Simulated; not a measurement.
**C₃H₉FHf: single points with varied inputs**

How do the results and run time of C₃H₉FHf respond when the settings are drawn wide?

Computed with an electronic-structure code, Gaussian basis. Level: the settings change from run to run.

1 further run of the same task is left out (for a known fault of the program). Runs told in other sessions of the task aren't counted.

## 1. The relaxed structure

An earlier PBE0-D4 in a triple-zeta def2 set relaxation fixed the geometry. Hf takes a core potential in def2 sets; no spin-orbit term is included.

14 atoms, charge 0, spin multiplicity 1.

Atoms are counted from 1 here; the program's logs count them from 0.

Bond lengths: C1–Hf2 2.214 Å, C1–H6 1.098 Å, C1–H7 1.096 Å, C1–H8 1.098 Å, Hf2–C3 2.214 Å, Hf2–C4 2.214 Å, Hf2–F5 1.906 Å, C3–H9 1.096 Å, C3–H10 1.098 Å, C3–H11 1.098 Å, C4–H12 1.098 Å, C4–H13 1.096 Å, C4–H14 1.097 Å. Angles: Hf2–C1–H6 111.1°, Hf2–C1–H7 113.3°, Hf2–C1–H8 110.5°, H6–C1–H7 107.3°, H6–C1–H8 107.1°, H7–C1–H8 107.3°, C1–Hf2–C3 108.4°, C1–Hf2–C4 108.0°, C1–Hf2–F5 111.0°, C3–Hf2–C4 107.8°, C3–Hf2–F5 110.9°, C4–Hf2–F5 110.7°, Hf2–C3–H9 113.3°, Hf2–C3–H10 110.8°, Hf2–C3–H11 110.8°, H9–C3–H10 107.3°, H9–C3–H11 107.2°, H10–C3–H11 107.1° and more.

## 2. PBE/def2-mTZVPP

Options: D3(BJ) dispersion, high accuracy.

in.yaml reads:

```yaml
crystal:
  periodic: [false, false, false]
  atoms:
    - {symbol: C, position_ang: [-1.665917, 1.230230, -0.179023]}
    - {symbol: Hf, position_ang: [0.375193, 0.388455, -0.343760]}
    - {symbol: C, position_ang: [1.186597, 0.118616, 1.698598]}
    - {symbol: C, position_ang: [0.214618, -1.613435, -1.276627]}
    - {symbol: F, position_ang: [1.501857, 1.525933, -1.377735]}
    - {symbol: H, position_ang: [-1.811041, 1.726990, 0.788970]}
    - {symbol: H, position_ang: [-1.896889, 1.964079, -0.959079]}
    - {symbol: H, position_ang: [-2.417605, 0.432783, -0.247920]}
    - {symbol: H, position_ang: [1.813170, 0.953901, 2.030713]}
    - {symbol: H, position_ang: [0.374454, 0.008445, 2.429034]}
    - {symbol: H, position_ang: [1.798809, -0.790696, 1.757773]}
    - {symbol: H, position_ang: [-0.062014, -2.365215, -0.525655]}
    - {symbol: H, position_ang: [1.149083, -1.946982, -1.741956]}
    - {symbol: H, position_ang: [-0.560315, -1.633112, -2.053344]}
basis:
  gaussian: {orbitals: def2-mTZVPP}
hamiltonian: {xc: {name: PBE}, dispersion: d3bj}
accuracy: high
output: {forces: true}
```

On the command line:

```bash
> dft run in.yaml --threads 4 --pin off --events-out ev --progress --plain --max-ram 11315MiB
```

The program printed, shortened:

```text
Functional definition: PBE
  name "PBE"
  cite "Perdew, Burke & Ernzerhof, Phys. Rev. Lett. 77, 3865 (1996) doi:10.1103/PhysRevLett.77.3865"
  parent pbe
[...]
3639 factors; integrals over basis functions are off by at most 9.4e-8 eV
[...]
mean field -7279.10823790 eV, -267.5022937859 hartree, gradient 2.1e-8 eV, S^2 0.000000; 0 other end points of the search recorded, 0 dependent functions left out
[...]
reference -7279.10824249 eV, -267.5022939547 hartree; 24, 24 occupied and 138, 138 virtual orbitals, 3639 factors
Total energy: -7279.35850890 eV, -267.5114910756 hartree
Atom 0 at    -1.665917     1.230230    -0.179023 Å, force     0.139928    -0.054199    -0.016734 eV/Å
Atom 1 at     0.375193     0.388455    -0.343760 Å, force    -0.168700    -0.159597     0.154410 eV/Å
Atom 2 at     1.186597     0.118616     1.698598 Å, force    -0.052868     0.024204    -0.137492 eV/Å
Atom 3 at     0.214618    -1.613435    -1.276627 Å, force     0.015540     0.130879     0.061087 eV/Å
Atom 4 at     1.501857     1.525933    -1.377735 Å, force     0.276403     0.278404    -0.253367 eV/Å
Atom 5 at    -1.811041     1.726990     0.788970 Å, force    -0.042711     0.117098     0.223518 eV/Å
Atom 6 at    -1.896889     1.964079    -0.959079 Å, force    -0.064533     0.172929    -0.175090 eV/Å
Atom 7 at    -2.417605     0.432783    -0.247920 Å, force    -0.182540    -0.178989    -0.018749 eV/Å
Atom 8 at     1.813170     0.953901     2.030713 Å, force     0.147917     0.186078     0.087572 eV/Å
Atom 9 at     0.374454     0.008445     2.429034 Å, force    -0.181899    -0.022139     0.177990 eV/Å
Atom 10 at     1.798809    -0.790696     1.757773 Å, force     0.142134    -0.209832     0.024323 eV/Å
Atom 11 at    -0.062014    -2.365215    -0.525655 Å, force    -0.059663    -0.182851     0.166520 eV/Å
Atom 12 at     1.149083    -1.946982    -1.741956 Å, force     0.209005    -0.086871    -0.113705 eV/Å
Atom 13 at    -0.560315    -1.633112    -2.053344 Å, force    -0.178012    -0.015111    -0.180282 eV/Å
Dipole moment:    -0.144579    -0.143663     0.132907 e Å
```

It took 5.5 s on 4 threads of AMD EPYC 9R45, shared host; peak memory 0.75 GiB.

Largest force 0.467 eV/Å, dipole 1.17 D.

## 3. B2GP-PLYP/x2c-TZVPPall

Options: multiplicity 3.

Changes to in.yaml since step 2:

```diff
@@ -18,5 +18,4 @@
 basis:
-  gaussian: {orbitals: def2-mTZVPP}
-hamiltonian: {xc: {name: PBE}, dispersion: d3bj}
-accuracy: high
-output: {forces: true}
+  gaussian: {orbitals: x2c-TZVPPall}
+magnetization: {spin_polarized: true, initial_magnetization: 2}
+hamiltonian: {xc: {name: B2GP-PLYP}}
```

Launched as before.

The program printed, shortened:

```text
Functional definition: B2GP-PLYP
  name "B2GP-PLYP"
  cite "Karton, Tarnopolsky, Lamère, Schatz & Martin, J. Phys. Chem. A 112, 12868 (2008) doi:10.1021/jp801805p"
  cite "Becke, Phys. Rev. A 38, 3098 (1988) doi:10.1103/PhysRevA.38.3098"
  cite "Lee, Yang & Parr, Phys. Rev. B 37, 785 (1988) doi:10.1103/PhysRevB.37.785"
[...]
2237 factors; integrals over basis functions are off by at most 1.1e-3 eV
[...]
mean field -416267.91508773 eV, -15297.5637229471 hartree, gradient 2.1e-6 eV, S^2 2.007456; 8 other end points of the search recorded, 0 dependent functions left out
27 core orbitals not correlated: weight in the atoms' cores, before any rotation towards them, 1.000 or more for the frozen orbitals, at most 0.000 for the correlated occupied ones
reference -416267.91525797 eV, -15297.5637292033 hartree; 28, 26 occupied and 292, 294 virtual orbitals, 2237 factors
second order -39.70763433 eV of doubles, -0.00000000 eV of singles
Total energy: -416282.21000632 eV, -15298.0890515161 hartree
Relativity: scalar
```

It took 93 s on 4 threads of AMD EPYC 9R45, shared host; peak memory 2.4 GiB.

⟨S²⟩ 2.007.

## 4. PBE0-DH/def2-TZVP

Set apart from the defaults: the search for lower states set to full.

Changes to in.yaml since step 3:

```diff
@@ -18,4 +18,5 @@
 basis:
-  gaussian: {orbitals: x2c-TZVPPall}
-magnetization: {spin_polarized: true, initial_magnetization: 2}
-hamiltonian: {xc: {name: B2GP-PLYP}}
+  gaussian: {orbitals: def2-TZVP}
+hamiltonian: {xc: {name: PBE0-DH}}
+scf: {lower_state_search: full}
+output: {forces: true}
```

Same command.

The program printed:

```text
Functional definition: PBE0-DH
  name "PBE0-DH"
  cite "Brémond & Adamo, J. Chem. Phys. 135, 024106 (2011) doi:10.1063/1.3604569"
  cite "Perdew, Burke & Ernzerhof, Phys. Rev. Lett. 77, 3865 (1996) doi:10.1103/PhysRevLett.77.3865"
  parameter a = 1/2
  parameter c = 1/8
  exchange = (1 - a)*pbe_x + a*exact_x
  correlation = (1 - c)*pbe_c + c*(mp2_os + mp2_ss)
1598 factors; integrals over basis functions are off by at most 1.3e-3 eV
mean field evaluation 1: about -7261.0595 eV, gradient 7.8e1 eV
mean field evaluation 2: about -7261.1246 eV, gradient 7.8e1 eV
mean field evaluation 4: about -7273.6471 eV, gradient 1.2e1 eV
mean field evaluation 8: about -7273.9228 eV, gradient 1.0e0 eV
mean field evaluation 16: about -7273.9251 eV, gradient 2.7e-4 eV
mean field evaluation 32: about -7273.9214 eV, gradient 9.4e-1 eV
mean field evaluation 64: about -7273.9251 eV, gradient 2.0e-4 eV
mean field -7273.92507469 eV, -267.3118160514 hartree, gradient 8.9e-6 eV, S^2 0.000000; 3 other end points of the search recorded, 0 dependent functions left out
4 core orbitals not correlated: weight in the atoms' cores, before any rotation towards them, 1.000 or more for the frozen orbitals, at most 0.000 for the correlated occupied ones
reference -7273.92509853 eV, -267.3118169273 hartree; 20, 20 occupied and 194, 194 virtual orbitals, 1598 factors
second order -35.46900461 eV of doubles, -0.00000000 eV of singles
the calculation of the forces begins
Total energy: -7278.35872410 eV, -267.4747496620 hartree
Atom 0 at    -1.665917     1.230230    -0.179023 Å, force    -0.088042     0.035759     0.008696 eV/Å
Atom 1 at     0.375193     0.388455    -0.343760 Å, force     0.043477     0.041795    -0.040913 eV/Å
Atom 2 at     1.186597     0.118616     1.698598 Å, force     0.034942    -0.013362     0.087205 eV/Å
Atom 3 at     0.214618    -1.613435    -1.276627 Å, force    -0.007708    -0.084512    -0.039477 eV/Å
Atom 4 at     1.501857     1.525933    -1.377735 Å, force    -0.056145    -0.056656     0.051733 eV/Å
Atom 5 at    -1.811041     1.726990     0.788970 Å, force     0.009255    -0.046772    -0.096205 eV/Å
Atom 6 at    -1.896889     1.964079    -0.959079 Å, force     0.019168    -0.071194     0.076819 eV/Å
Atom 7 at    -2.417605     0.432783    -0.247920 Å, force     0.069678     0.082117     0.008180 eV/Å
Atom 8 at     1.813170     0.953901     2.030713 Å, force    -0.060967    -0.083681    -0.029112 eV/Å
Atom 9 at     0.374454     0.008445     2.429034 Å, force     0.084412     0.009561    -0.068049 eV/Å
Atom 10 at     1.798809    -0.790696     1.757773 Å, force    -0.059082     0.090497    -0.000213 eV/Å
Atom 11 at    -0.062014    -2.365215    -0.525655 Å, force     0.027177     0.070136    -0.078727 eV/Å
Atom 12 at     1.149083    -1.946982    -1.741956 Å, force    -0.093291     0.029331     0.044272 eV/Å
Atom 13 at    -0.560315    -1.633112    -2.053344 Å, force     0.077128    -0.003021     0.075792 eV/Å
Dipole moment:    -0.152531    -0.150108     0.140396 e Å
```

It took 10 s on 4 threads of AMD EPYC 9R45, shared host; peak memory 0.75 GiB.

Largest force 0.109 eV/Å, dipole 1.23 D.

## 5. B97/def2-mTZVPP

Changes to in.yaml since step 4:

```diff
@@ -18,5 +18,3 @@
 basis:
-  gaussian: {orbitals: def2-TZVP}
-hamiltonian: {xc: {name: PBE0-DH}}
-scf: {lower_state_search: full}
-output: {forces: true}
+  gaussian: {orbitals: def2-mTZVPP}
+hamiltonian: {xc: {name: B97}}
```

The command is unchanged.

The program printed, shortened:

```text
Functional definition: B97
  name "B97"
  cite "Becke, J. Chem. Phys. 107, 8554 (1997) doi:10.1063/1.475007"
[...]
      + integral(e_c_pw_opposite_spin*poly(b97_u_opposite, cos0, cos1, cos2))
1583 factors; their error is unknown
[...]
mean field -7284.21419790 eV, -267.6899343552 hartree, gradient 1.7e-5 eV, S^2 0.000000; 0 other end points of the search recorded, 0 dependent functions left out
reference -7284.21422502 eV, -267.6899353517 hartree; 24, 24 occupied and 138, 138 virtual orbitals, 1583 factors
Total energy: -7284.21422502 eV, -267.6899353517 hartree
```

Run time: 2.4 s. Hardware: 4 threads of AMD EPYC 9R45, shared host.

## 6. B3LYP5/ANO-RCC-VTZP

Options: atoms shaken by 0.03 Å.

in.yaml reads:

```yaml
crystal:
  periodic: [false, false, false]
  atoms:
    - {symbol: C, position_ang: [-1.712512, 1.244562, -0.200374]}
    - {symbol: Hf, position_ang: [0.383034, 0.409781, -0.398889]}
    - {symbol: C, position_ang: [1.173547, 0.125621, 1.696383]}
    - {symbol: C, position_ang: [0.242949, -1.648363, -1.244679]}
    - {symbol: F, position_ang: [1.506405, 1.597331, -1.471600]}
    - {symbol: H, position_ang: [-1.820536, 1.770012, 0.777007]}
    - {symbol: H, position_ang: [-1.932612, 1.930804, -0.979211]}
    - {symbol: H, position_ang: [-2.422167, 0.422471, -0.219964]}
    - {symbol: H, position_ang: [1.782260, 0.959601, 2.007889]}
    - {symbol: H, position_ang: [0.389298, -0.004480, 2.429045]}
    - {symbol: H, position_ang: [1.812731, -0.790874, 1.776583]}
    - {symbol: H, position_ang: [-0.050814, -2.356099, -0.525792]}
    - {symbol: H, position_ang: [1.130913, -1.959257, -1.749844]}
    - {symbol: H, position_ang: [-0.513899, -1.700092, -2.041883]}
basis:
  gaussian: {orbitals: ANO-RCC-VTZP}
hamiltonian: {xc: {name: B3LYP5}}
output: {forces: true}
```

The command is unchanged.

The program printed, shortened:

```text
Functional definition: B3LYP5
  name "B3LYP5"
  cite "Stephens, Devlin, Chabalowski & Frisch, J. Phys. Chem. 98, 11623 (1994) doi:10.1021/j100096a001"
  cite "Becke, Phys. Rev. A 38, 3098 (1988) doi:10.1103/PhysRevA.38.3098"
  cite "Lee, Yang & Parr, Phys. Rev. B 37, 785 (1988) doi:10.1103/PhysRevB.37.785"
  cite "Vosko, Wilk & Nusair, Can. J. Phys. 58, 1200 (1980) doi:10.1139/p80-159"
[...]
2587 factors; their error is unknown
[...]
mean field -416333.02446323 eV, -15299.9564483640 hartree, gradient 5.3e-5 eV, S^2 0.000000; 0 other end points of the search recorded, 0 dependent functions left out
[...]
reference -416333.02485293 eV, -15299.9564626854 hartree; 54, 54 occupied and 296, 296 virtual orbitals, 2587 factors
Total energy: -416333.02485293 eV, -15299.9564626854 hartree
Relativity: scalar
[...]
Atom 4 at     1.506405     1.597331    -1.471600 Å, force    -0.642722    -0.745533     0.641507 eV/Å
Atom 5 at    -1.820536     1.770012     0.777007 Å, force     0.040639    -0.276644    -0.535829 eV/Å
Atom 6 at    -1.932612     1.930804    -0.979211 Å, force    -0.349460     0.700662    -0.789373 eV/Å
Atom 7 at    -2.422167     0.422471    -0.219964 Å, force    -0.260350    -0.135888    -0.030337 eV/Å
Atom 8 at     1.782260     0.959601     2.007889 Å, force     0.299770     0.417940     0.181038 eV/Å
Atom 9 at     0.389298    -0.004480     2.429045 Å, force    -0.421689     0.031681     0.239030 eV/Å
Atom 10 at     1.812731    -0.790874     1.776583 Å, force    -0.358371     0.585500    -0.186127 eV/Å
Atom 11 at    -0.050814    -2.356099    -0.525792 Å, force    -0.226546    -1.077936     1.131444 eV/Å
Atom 12 at     1.130913    -1.959257    -1.749844 Å, force     0.935586    -0.348463    -0.114311 eV/Å
Atom 13 at    -0.513899    -1.700092    -2.041883 Å, force    -0.138488     0.185952     0.121413 eV/Å
Dipole moment:    -0.167203    -0.200901     0.136986 e Å
```

Run time: 22 s. Hardware: 4 threads of AMD EPYC 9R45, shared host; peak memory 2.7 GiB.

Largest force 2.029 eV/Å, dipole 1.42 D.

[end of part 1 of 2]
